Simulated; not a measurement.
# BeMoC4: what a guessed cell relaxes into, part 2 of 4

Where does this trial cell of BeMoC4 go when cell and atoms are let free?

DFT PBE, scalar-relativistic, plane waves, PAW.

## (4) Spin check on a coarse mesh

The input, input.yaml:

```yaml
crystal:
  lattice:
    - [2.4766105704, 0.0, 0.0]
    - [-1.2383052852, 2.1448076692, 0.0]
    - [0.0, 0.0, 16.5414761503]
  atoms:
    - { symbol: Be, position: [0.0, 0.0, 0.5] }
    - { symbol: Mo, position: [0.0, 0.0, 0.0], spin: 1.0 }
    - { symbol: C, position: [0.6666666667, 0.3333333333, 0.2720771691] }
    - { symbol: C, position: [0.3333333333, 0.6666666667, 0.7279228309] }
    - { symbol: C, position: [0.3333333333, 0.6666666667, 0.2720771691] }
    - { symbol: C, position: [0.6666666667, 0.3333333333, 0.7279228309] }
basis:
  ecutwfc: 420
kpoints:
  mp_grid: { grid: [6, 6, 1] }
hamiltonian:
  xc: pbe
scf:
  occupations: { method: gaussian, width: 0.1 }
  lower_state_search: "off"
output:
  forces: true
  stress: true
  eigenvalues: true
  populations: true
magnetization:
  spin_polarized: true
```

Started as:

```sh
$ dft run input.yaml --threads 1 --pin off --max-ram 2560MiB --backend cpu --events-out ev --progress --plain --runs-dir out
```

Standard output (excerpt; [...] marks lines left out):

```text
[...]
SCF converged after 27 iterations
Magnetization: 0.0001 μB (16.0001 up, 15.9999 down)
Absolute magnetization: 0.0001 μB (∫|ρ↑−ρ↓|, with the PAW one-centre terms)
Spin contamination: 0.0000 ħ² per cell (⟨S²⟩ above its minimum at these occupations)
[...]
        0.000000      -0.000000       0.207168
  P = ⅓ Tr σ = 0.0398 GPa (0.398 kbar)
--- Band table (eV; the first three rows and the last of 14) ---
[... band rows left out ...]
[...]
--- Löwdin populations: 6 sites ---
  site symbol       q [e]    m [muB]
     0     Be      1.3311     0.0000
     1     Mo     13.9662    -0.0000
     2      C      3.9619     0.0000
     3      C      3.9619     0.0000
     4      C      3.9619     0.0000
     5      C      3.9619     0.0000
  spilling = 0.026730 (of n_electrons = 32.000000)
```

It took 2.9 s on 1 thread of Intel Xeon 6975P-C (Granite Rapids), shared host; peak memory 0.39 GiB.

Per atom:

| atom | Löwdin electrons |
| --- | --- |
| Be1 | 1.33 |
| Mo2 | 13.97 |
| C3 | 3.96 |
| C4 | 3.96 |
| C5 | 3.96 |
| C6 | 3.96 |

The Löwdin counts miss 0.86 of the 32 electrons, which the atomic orbitals do not span, so they are no charges.

The same cell is solved with trial moments on Mo. The largest site moment that stays is 0.00 μB and the cell's total 0.00 μB. The workflow keeps spin only above 0.25 μB on a site, so the next run goes without spin.

[end of part 2 of 4]
